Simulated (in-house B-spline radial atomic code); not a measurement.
**Sr⁺: a fraction of an electron removed from 5s**

Aim: the energy of Sr⁺ as a fraction of an electron is removed from 5s, to see how far it bends away from a straight line.

Method: scalar-relativistic (spin-free one-electron X2C) AM05, spin-polarised, spherical fractional occupations, Fermi nucleus, basis-set limit. Code: in-house B-spline radial atomic code version 1.

**Experimental background.**

NIST Atomic Spectra Database reports: ionisation energy of Sr⁺ 11.0303 eV.

The results are compared with them further down.

## (1) The atom as given

```
element       : strontium (Z = 38)
charge        : +1
electrons     : 37
configuration : [Kr] 5s1
Hamiltonian   : scalar-relativistic (X2C)
nucleus       : Fermi, rms radius 4.224 fm
```

Outer shells as boxes (Hund's rule):

[Kr] 5s1
```
[Kr] core
5s [↑ ]
```

Where spins are not typed, each open shell is filled with up spins first.

## (2) The start, at fraction 0

Settings, as recorded:

```ini
Z = 38
electrons = 37.0
configuration = [Kr] 5s1
hamiltonian = x2c
method = am05
spin_polarised = True
nucleus = fermi
rms_radius = 4.224
mass_number = 88
atomic_mass = 87.905612253
speed_of_light = 137.035999084
```

Main fields of the result record, rounded:

```text
status: converged
scf [iteration, energy, orbital gradient]:
  - [1, -3173.77483331, 0.332]
  - [2, -3174.4560728, 0.157]
  - [3, -3175.1112308, 0.0182]
  - [4, -3175.12114248, 0.00498]
  - [5, -3175.12194294, 0.00177]
  - [6, -3175.12205497, 0.000461]
  - [7, -3175.122061, 0.000156]
  - [8, -3175.12206155, 3.94e-05]
  - [9, -3175.12206156, 8.06e-07]
  - [10, -3175.12206156, 7.84e-08]
energy [hartree]: {"total": -3175.12206156, "kinetic": 3269.45526006, "nuclear": -7657.65976987, "coulomb": 1314.80820833, "xc": -101.725760076}
orbitals [hartree, bohr; first row names the columns]:
  - ["name", "occ", "eps", "<r>", "<r^2>", "<1/r>", "r_max"]
  - ["1s up", 1.0, -584.28601, 0.03875, 0.002035, 40.017, 0.025033]
  - ["1s down", 1.0, -584.28537, 0.03875, 0.002035, 40.017, 0.025033]
  - ["2s up", 1.0, -79.346885, 0.17233, 0.035075, 8.8789, 0.14526]
  - ["2s down", 1.0, -79.346456, 0.17233, 0.035075, 8.8789, 0.14526]
  - ["2p up", 3.0, -70.580961, 0.15032, 0.027651, 8.511, 0.1159]
  - ["2p down", 3.0, -70.580558, 0.15032, 0.027651, 8.511, 0.1159]
  - ["3s up", 1.0, -12.455691, 0.49272, 0.27888, 2.9494, 0.43654]
  - ["3s down", 1.0, -12.455028, 0.4927, 0.27886, 2.9495, 0.43654]
  - ["3p up", 3.0, -9.625693, 0.49893, 0.29081, 2.7674, 0.43116]
  - ["3p down", 3.0, -9.624971, 0.4989, 0.29078, 2.7675, 0.43117]
  - ["3d up", 5.0, -4.9394023, 0.49845, 0.30303, 2.5078, 0.37597]
  - ["3d down", 5.0, -4.9385739, 0.49839, 0.30296, 2.508, 0.37596]
  - ["4s up", 1.0, -1.7328131, 1.3563, 2.0922, 0.99708, 1.1905]
  - ["4s down", 1.0, -1.73032, 1.3547, 2.0856, 0.99769, 1.1909]
  - ["4p up", 3.0, -1.0695894, 1.564, 2.82, 0.85117, 1.326]
  - ["4p down", 3.0, -1.0655527, 1.5561, 2.7857, 0.8543, 1.3258]
  - ["5s up", 1.0, -0.31970988, 3.8607, 16.744, 0.32995, 3.442]
sum_r [bohr^k]: {"-1": 203.8821, "1": 26.21907, "2": 43.31187}
```

Run time: 0.2 s. Hardware: 1 thread, shared host.

## (3) 0.05 electron removed from 5s

The settings differ from step 2 so:

```diff
@@ -1,4 +1,4 @@
 Z = 38
-electrons = 37.0
-configuration = [Kr] 5s1
+electrons = 36.95
+configuration = [Kr] 5s0.95
 hamiltonian = x2c
```

Results of the run:

```text
status: converged
iterations: 10
energy [hartree]: {"total": -3175.10585047, "kinetic": 3269.43905309, "nuclear": -7657.14988161, "coulomb": 1314.32228092, "xc": -101.717302877}
orbitals [hartree, bohr; first row names the columns]:
  - ["name", "occ", "eps", "<r>"]
  - ["1s up", 1.0, -584.2993, 0.03875]
  - ["1s down", 1.0, -584.29869, 0.03875]
  - ["2s up", 1.0, -79.360145, 0.17233]
  - ["2s down", 1.0, -79.359733, 0.17233]
  - ["2p up", 3.0, -70.594223, 0.15032]
  - ["2p down", 3.0, -70.593836, 0.15032]
  - ["3s up", 1.0, -12.46891, 0.49272]
  - ["3s down", 1.0, -12.468273, 0.4927]
  - ["3p up", 3.0, -9.6389091, 0.49893]
  - ["3p down", 3.0, -9.6382153, 0.4989]
  - ["3d up", 5.0, -4.9526127, 0.49844]
  - ["3d down", 5.0, -4.9518168, 0.49839]
  - ["4s up", 1.0, -1.7457897, 1.3562]
  - ["4s down", 1.0, -1.7433762, 1.3546]
  - ["4p up", 3.0, -1.0824329, 1.5634]
  - ["4p down", 3.0, -1.0785113, 1.5557]
  - ["5s up", 0.95, -0.32873287, 3.8449]
sum_r [bohr^k]: {"-1": 203.8687, "1": 26.00779, "2": 42.32904}
energy_minus_base [hartree]: 0.0162110869
```

It took 0.2 s on 1 thread, shared host.

energy_minus_base is the energy less that of the reference run.

## (4) 0.25 electron removed from 5s

The settings differ from step 3 so:

```diff
@@ -1,4 +1,4 @@
 Z = 38
-electrons = 36.95
-configuration = [Kr] 5s0.95
+electrons = 36.75
+configuration = [Kr] 5s0.75
 hamiltonian = x2c
```

Results of the run:

```text
status: converged
iterations: 10
energy [hartree]: {"total": -3175.03650192, "kinetic": 3269.36957867, "nuclear": -7655.07153097, "coulomb": 1312.34919353, "xc": -101.683743144}
orbitals [hartree, bohr; first row names the columns]:
  - ["name", "occ", "eps", "<r>"]
  - ["1s up", 1.0, -584.35346, 0.03875]
  - ["1s down", 1.0, -584.35296, 0.03875]
  - ["2s up", 1.0, -79.414158, 0.17233]
  - ["2s down", 1.0, -79.413817, 0.17233]
  - ["2p up", 3.0, -70.648245, 0.15032]
  - ["2p down", 3.0, -70.647927, 0.15032]
  - ["3s up", 1.0, -12.522749, 0.49271]
  - ["3s down", 1.0, -12.522223, 0.4927]
  - ["3p up", 3.0, -9.692733, 0.49892]
  - ["3p down", 3.0, -9.6921603, 0.4989]
  - ["3d up", 5.0, -5.0064123, 0.49842]
  - ["3d down", 5.0, -5.0057557, 0.49838]
  - ["4s up", 1.0, -1.7985781, 1.3556]
  - ["4s down", 1.0, -1.7965173, 1.3542]
  - ["4p up", 3.0, -1.1346339, 1.5606]
  - ["4p down", 3.0, -1.1312351, 1.5542]
  - ["5s up", 0.75, -0.36470947, 3.7835]
sum_r [bohr^k]: {"-1": 203.8139, "1": 25.17873, "2": 38.55003}
energy_minus_base [hartree]: 0.0855596453
```

Run time: 0.2 s. Hardware: 1 thread, shared host.

## (5) 0.35 electron removed from 5s

The settings differ from step 4 so:

```diff
@@ -1,4 +1,4 @@
 Z = 38
-electrons = 36.75
-configuration = [Kr] 5s0.75
+electrons = 36.65
+configuration = [Kr] 5s0.65
 hamiltonian = x2c
```

Results of the run:

```text
status: converged
iterations: 10
energy [hartree]: {"total": -3174.99913739, "kinetic": 3269.33206186, "nuclear": -7654.00971306, "coulomb": 1311.34572027, "xc": -101.667206458}
orbitals [hartree, bohr; first row names the columns]:
  - ["name", "occ", "eps", "<r>"]
  - ["1s up", 1.0, -584.38112, 0.03875]
  - ["1s down", 1.0, -584.38067, 0.03875]
  - ["2s up", 1.0, -79.441731, 0.17233]
  - ["2s down", 1.0, -79.441429, 0.17233]
  - ["2p up", 3.0, -70.675823, 0.15032]
  - ["2p down", 3.0, -70.675541, 0.15032]
  - ["3s up", 1.0, -12.550228, 0.49271]
  - ["3s down", 1.0, -12.549762, 0.4927]
  - ["3p up", 3.0, -9.7202039, 0.49892]
  - ["3p down", 3.0, -9.7196966, 0.4989]
  - ["3d up", 5.0, -5.0338701, 0.49841]
  - ["3d down", 5.0, -5.0332887, 0.49838]
  - ["4s up", 1.0, -1.8254834, 1.3552]
  - ["4s down", 1.0, -1.8236221, 1.3539]
  - ["4p up", 3.0, -1.1612086, 1.5591]
  - ["4p down", 3.0, -1.1581149, 1.5533]
  - ["5s up", 0.65, -0.38256003, 3.7535]
sum_r [bohr^k]: {"-1": 203.786, "1": 24.77327, "2": 36.74524}
energy_minus_base [hartree]: 0.122924174
```

Wall time 0.2 s (1 thread, shared host).

## (6) 0.4 electron removed from 5s

The settings differ from step 5 so:

```diff
@@ -1,4 +1,4 @@
 Z = 38
-electrons = 36.65
-configuration = [Kr] 5s0.65
+electrons = 36.6
+configuration = [Kr] 5s0.6
 hamiltonian = x2c
```

Results of the run:

```text
status: converged
iterations: 10
energy [hartree]: {"total": -3174.97978742, "kinetic": 3269.31261217, "nuclear": -7653.47329227, "coulomb": 1310.83991327, "xc": -101.659020589}
orbitals [hartree, bohr; first row names the columns]:
  - ["name", "occ", "eps", "<r>"]
  - ["1s up", 1.0, -584.39508, 0.03875]
  - ["1s down", 1.0, -584.39466, 0.03875]
  - ["2s up", 1.0, -79.455654, 0.17233]
  - ["2s down", 1.0, -79.455373, 0.17233]
  - ["2p up", 3.0, -70.689749, 0.15032]
  - ["2p down", 3.0, -70.689487, 0.15032]
  - ["3s up", 1.0, -12.564104, 0.49271]
  - ["3s down", 1.0, -12.563669, 0.4927]
  - ["3p up", 3.0, -9.7340752, 0.49891]
  - ["3p down", 3.0, -9.7336018, 0.4989]
  - ["3d up", 5.0, -5.0477346, 0.49841]
  - ["3d down", 5.0, -5.0471921, 0.49837]
  - ["4s up", 1.0, -1.8390595, 1.355]
  - ["4s down", 1.0, -1.8373045, 1.3538]
  - ["4p up", 3.0, -1.1746091, 1.5584]
  - ["4p down", 3.0, -1.1716808, 1.5529]
  - ["5s up", 0.6, -0.39143212, 3.7387]
sum_r [bohr^k]: {"-1": 203.7718, "1": 24.57268, "2": 35.86254}
energy_minus_base [hartree]: 0.142274144
```

Wall time 0.2 s (1 thread, shared host).

## (7) 0.5 electron removed from 5s

The settings differ from step 6 so:

```diff
@@ -1,4 +1,4 @@
 Z = 38
-electrons = 36.6
-configuration = [Kr] 5s0.6
+electrons = 36.5
+configuration = [Kr] 5s0.5
 hamiltonian = x2c
```

Results of the run:

```text
status: converged
iterations: 10
energy [hartree]: {"total": -3174.93976217, "kinetic": 3269.27233855, "nuclear": -7652.38962268, "coulomb": 1309.820369, "xc": -101.642847036}
orbitals [hartree, bohr; first row names the columns]:
  - ["name", "occ", "eps", "<r>"]
  - ["1s up", 1.0, -584.42328, 0.03875]
  - ["1s down", 1.0, -584.42293, 0.03875]
  - ["2s up", 1.0, -79.483772, 0.17233]
  - ["2s down", 1.0, -79.483532, 0.17233]
  - ["2p up", 3.0, -70.717872, 0.15032]
  - ["2p down", 3.0, -70.717649, 0.15032]
  - ["3s up", 1.0, -12.592122, 0.4927]
  - ["3s down", 1.0, -12.591751, 0.4927]
  - ["3p up", 3.0, -9.7620842, 0.49891]
  - ["3p down", 3.0, -9.761681, 0.4989]
  - ["3d up", 5.0, -5.0757297, 0.4984]
  - ["3d down", 5.0, -5.0752678, 0.49837]
  - ["4s up", 1.0, -1.866453, 1.3546]
  - ["4s down", 1.0, -1.8649254, 1.3535]
  - ["4p up", 3.0, -1.2016287, 1.5567]
  - ["4p down", 3.0, -1.19906, 1.552]
  - ["5s up", 0.5, -0.40903967, 3.7091]
sum_r [bohr^k]: {"-1": 203.7433, "1": 24.17567, "2": 34.13471}
energy_minus_base [hartree]: 0.182299395
```

Wall time 0.2 s (1 thread, shared host).

## (8) 0.51 electron removed from 5s

The settings differ from step 7 so:

```diff
@@ -1,4 +1,4 @@
 Z = 38
-electrons = 36.5
-configuration = [Kr] 5s0.5
+electrons = 36.49
+configuration = [Kr] 5s0.49
 hamiltonian = x2c
```

Results of the run:

```text
status: converged
iterations: 10
energy [hartree]: {"total": -3174.93566302, "kinetic": 3269.2682109, "nuclear": -7652.28047034, "coulomb": 1309.71784226, "xc": -101.641245845}
orbitals [hartree, bohr; first row names the columns]:
  - ["name", "occ", "eps", "<r>"]
  - ["1s up", 1.0, -584.42612, 0.03875]
  - ["1s down", 1.0, -584.42578, 0.03875]
  - ["2s up", 1.0, -79.486603, 0.17233]
  - ["2s down", 1.0, -79.486367, 0.17233]
  - ["2p up", 3.0, -70.720704, 0.15032]
  - ["2p down", 3.0, -70.720485, 0.15032]
  - ["3s up", 1.0, -12.594943, 0.4927]
  - ["3s down", 1.0, -12.594579, 0.4927]
  - ["3p up", 3.0, -9.7649044, 0.49891]
  - ["3p down", 3.0, -9.7645084, 0.4989]
  - ["3d up", 5.0, -5.0785485, 0.4984]
  - ["3d down", 5.0, -5.0780949, 0.49837]
  - ["4s up", 1.0, -1.8692098, 1.3546]
  - ["4s down", 1.0, -1.8677061, 1.3535]
  - ["4p up", 3.0, -1.2043463, 1.5566]
  - ["4p down", 3.0, -1.2018159, 1.5519]
  - ["5s up", 0.49, -0.41078885, 3.7061]
sum_r [bohr^k]: {"-1": 203.7404, "1": 24.13627, "2": 33.96461}
energy_minus_base [hartree]: 0.18639854
```

It took 0.2 s on 1 thread, shared host.

## (9) 0.68 electron removed from 5s

The settings differ from step 8 so:

```diff
@@ -1,4 +1,4 @@
 Z = 38
-electrons = 36.49
-configuration = [Kr] 5s0.49
+electrons = 36.32
+configuration = [Kr] 5s0.32
 hamiltonian = x2c
```

Results of the run:

```text
status: converged
iterations: 10
energy [hartree]: {"total": -3174.86332448, "kinetic": 3269.1952816, "nuclear": -7650.40341874, "coulomb": 1307.95937289, "xc": -101.614560224}
orbitals [hartree, bohr; first row names the columns]:
  - ["name", "occ", "eps", "<r>"]
  - ["1s up", 1.0, -584.47494, 0.03875]
  - ["1s down", 1.0, -584.4747, 0.03875]
  - ["2s up", 1.0, -79.535268, 0.17233]
  - ["2s down", 1.0, -79.535108, 0.17233]
  - ["2p up", 3.0, -70.769378, 0.15032]
  - ["2p down", 3.0, -70.76923, 0.15032]
  - ["3s up", 1.0, -12.64343, 0.4927]
  - ["3s down", 1.0, -12.643183, 0.49269]
  - ["3p up", 3.0, -9.8133756, 0.4989]
  - ["3p down", 3.0, -9.813107, 0.49889]
  - ["3d up", 5.0, -5.1269948, 0.49838]
  - ["3d down", 5.0, -5.1266873, 0.49836]
  - ["4s up", 1.0, -1.9165502, 1.3538]
  - ["4s down", 1.0, -1.9154881, 1.353]
  - ["4p up", 3.0, -1.2509663, 1.5535]
  - ["4p down", 3.0, -1.2491583, 1.5503]
  - ["5s up", 0.32, -0.44011127, 3.6554]
sum_r [bohr^k]: {"-1": 203.691, "1": 23.47448, "2": 31.14428}
energy_minus_base [hartree]: 0.258737082
```

Run time: 0.2 s. Hardware: 1 thread, shared host.

## (10) 0.86 electron removed from 5s

The settings differ from step 9 so:

```diff
@@ -1,4 +1,4 @@
 Z = 38
-electrons = 36.32
-configuration = [Kr] 5s0.32
+electrons = 36.14
+configuration = [Kr] 5s0.14
 hamiltonian = x2c
```

Results of the run:

```text
status: converged
iterations: 9
energy [hartree]: {"total": -3174.78139732, "kinetic": 3269.11250732, "nuclear": -7648.37264474, "coulomb": 1306.06640624, "xc": -101.587666137}
orbitals [hartree, bohr; first row names the columns]:
  - ["name", "occ", "eps", "<r>"]
  - ["1s up", 1.0, -584.52771, 0.03875]
  - ["1s down", 1.0, -584.5276, 0.03875]
  - ["2s up", 1.0, -79.58787, 0.17233]
  - ["2s down", 1.0, -79.587796, 0.17233]
  - ["2p up", 3.0, -70.821989, 0.15032]
  - ["2p down", 3.0, -70.821921, 0.15032]
  - ["3s up", 1.0, -12.695834, 0.49269]
  - ["3s down", 1.0, -12.695721, 0.49269]
  - ["3p up", 3.0, -9.8657621, 0.49889]
  - ["3p down", 3.0, -9.8656391, 0.49889]
  - ["3d up", 5.0, -5.1793535, 0.49836]
  - ["3d down", 5.0, -5.1792128, 0.49835]
  - ["4s up", 1.0, -1.9676307, 1.3529]
  - ["4s down", 1.0, -1.9671221, 1.3525]
  - ["4p up", 3.0, -1.3011552, 1.5498]
  - ["4p down", 3.0, -1.3002844, 1.5484]
  - ["5s up", 0.14, -0.46989477, 3.598]
sum_r [bohr^k]: {"-1": 203.6375, "1": 22.79002, "2": 28.29996}
energy_minus_base [hartree]: 0.340664241
```

Run time: 0.18 s. Hardware: 1 thread, shared host.

## (11) 0.98 electron removed from 5s

The settings differ from step 10 so:

```diff
@@ -1,4 +1,4 @@
 Z = 38
-electrons = 36.14
-configuration = [Kr] 5s0.14
+electrons = 36.02
+configuration = [Kr] 5s0.02
 hamiltonian = x2c
```

Results of the run:

```text
status: converged
iterations: 9
energy [hartree]: {"total": -3174.72389819, "kinetic": 3269.05428958, "nuclear": -7646.99432734, "coulomb": 1304.78692618, "xc": -101.570786606}
orbitals [hartree, bohr; first row names the columns]:
  - ["name", "occ", "eps", "<r>"]
  - ["1s up", 1.0, -584.56349, 0.03875]
  - ["1s down", 1.0, -584.56347, 0.03875]
  - ["2s up", 1.0, -79.623541, 0.17233]
  - ["2s down", 1.0, -79.62353, 0.17233]
  - ["2p up", 3.0, -70.857666, 0.15032]
  - ["2p down", 3.0, -70.857656, 0.15032]
  - ["3s up", 1.0, -12.731372, 0.49269]
  - ["3s down", 1.0, -12.731355, 0.49269]
  - ["3p up", 3.0, -9.9012878, 0.49889]
  - ["3p down", 3.0, -9.9012694, 0.49889]
  - ["3d up", 5.0, -5.2148602, 0.49834]
  - ["3d down", 5.0, -5.2148391, 0.49834]
  - ["4s up", 1.0, -2.0022291, 1.3521]
  - ["4s down", 1.0, -2.0021508, 1.3521]
  - ["4p up", 3.0, -1.3350714, 1.5471]
  - ["4p down", 3.0, -1.334939, 1.5469]
  - ["5s up", 0.02, -0.48792689, 3.5482]
sum_r [bohr^k]: {"-1": 203.6012, "1": 22.34331, "2": 26.48682}
energy_minus_base [hartree]: 0.398163376
```

Wall time 0.17 s (1 thread, shared host).

## (12) 1 electron removed from 5s

The settings differ from step 11 so:

```diff
@@ -1,4 +1,4 @@
 Z = 38
-electrons = 36.02
-configuration = [Kr] 5s0.02
+electrons = 36.0
+configuration = [Ar] 3d10 4s2 4p6
 hamiltonian = x2c
```

Results of the run:

```text
status: converged
iterations: 9
energy [hartree]: {"total": -3174.7141147, "kinetic": 3269.04437346, "nuclear": -7646.76262629, "coulomb": 1304.5722255, "xc": -101.568087377}
orbitals [hartree, bohr; up spins, the down spins are equal]:
  - ["name", "occ", "eps", "<r>"]
  - ["1s up", 1.0, -584.5695, 0.03875]
  - ["2s up", 1.0, -79.629535, 0.17233]
  - ["2p up", 3.0, -70.863661, 0.15032]
  - ["3s up", 1.0, -12.737344, 0.49269]
  - ["3p up", 3.0, -9.9072576, 0.49888]
  - ["3d up", 5.0, -5.2208267, 0.49834]
  - ["4s up", 1.0, -2.0080418, 1.352]
  - ["4p up", 3.0, -1.3407624, 1.5466]
sum_r [bohr^k]: {"-1": 203.5951, "1": 22.26979, "2": 26.19281}
energy_minus_base [hartree]: 0.407946857
```

Wall time 0.15 s (1 thread, shared host).

## (13) Energy against the fraction

| fraction | energy change (eV) | less the straight line (eV) | level 5s up (eV) | sum of <r²> (bohr²) |
| --- | --- | --- | --- | --- |
| 0 | 0.0000 | 0.0000 | -8.700 | 43.312 |
| 0.05 | 0.4411 | -0.1139 | -8.945 | 42.329 |
| 0.25 | 2.3282 | -0.4470 | -9.924 | 38.550 |
| 0.35 | 3.3449 | -0.5403 | -10.410 | 36.745 |
| 0.4 | 3.8715 | -0.5688 | -10.651 | 35.863 |
| 0.5 | 4.9606 | -0.5898 | -11.131 | 34.135 |
| 0.51 | 5.0722 | -0.5892 | -11.178 | 33.965 |
| 0.68 | 7.0406 | -0.5079 | -11.976 | 31.144 |
| 0.86 | 9.2699 | -0.2767 | -12.786 | 28.300 |
| 0.98 | 10.8346 | -0.0442 | -13.277 | 26.487 |
| 1 | 11.1008 | 0.0000 | empty | 26.193 |

From fraction 0 to 1 the energy changes by 11.101 eV. It sags under the straight line by up to 0.59 eV (at 0.5); exact theory is straight between whole electron numbers, so this convex bend is an error (delocalisation) that favours fractional charges. Slater's transition state, the slope from the orbital energy at fraction 0.5 (Janak's theorem), gives 11.131 eV for the whole step. The tabulated ionisation energy is 11.0303 ± 2.5e-06 eV (measured; NIST Atomic Spectra Database), so the whole step is off by +0.07 eV, and minus the highest level at fraction 0 (8.700 eV) by -2.33 eV. Spin-orbit coupling is left out.
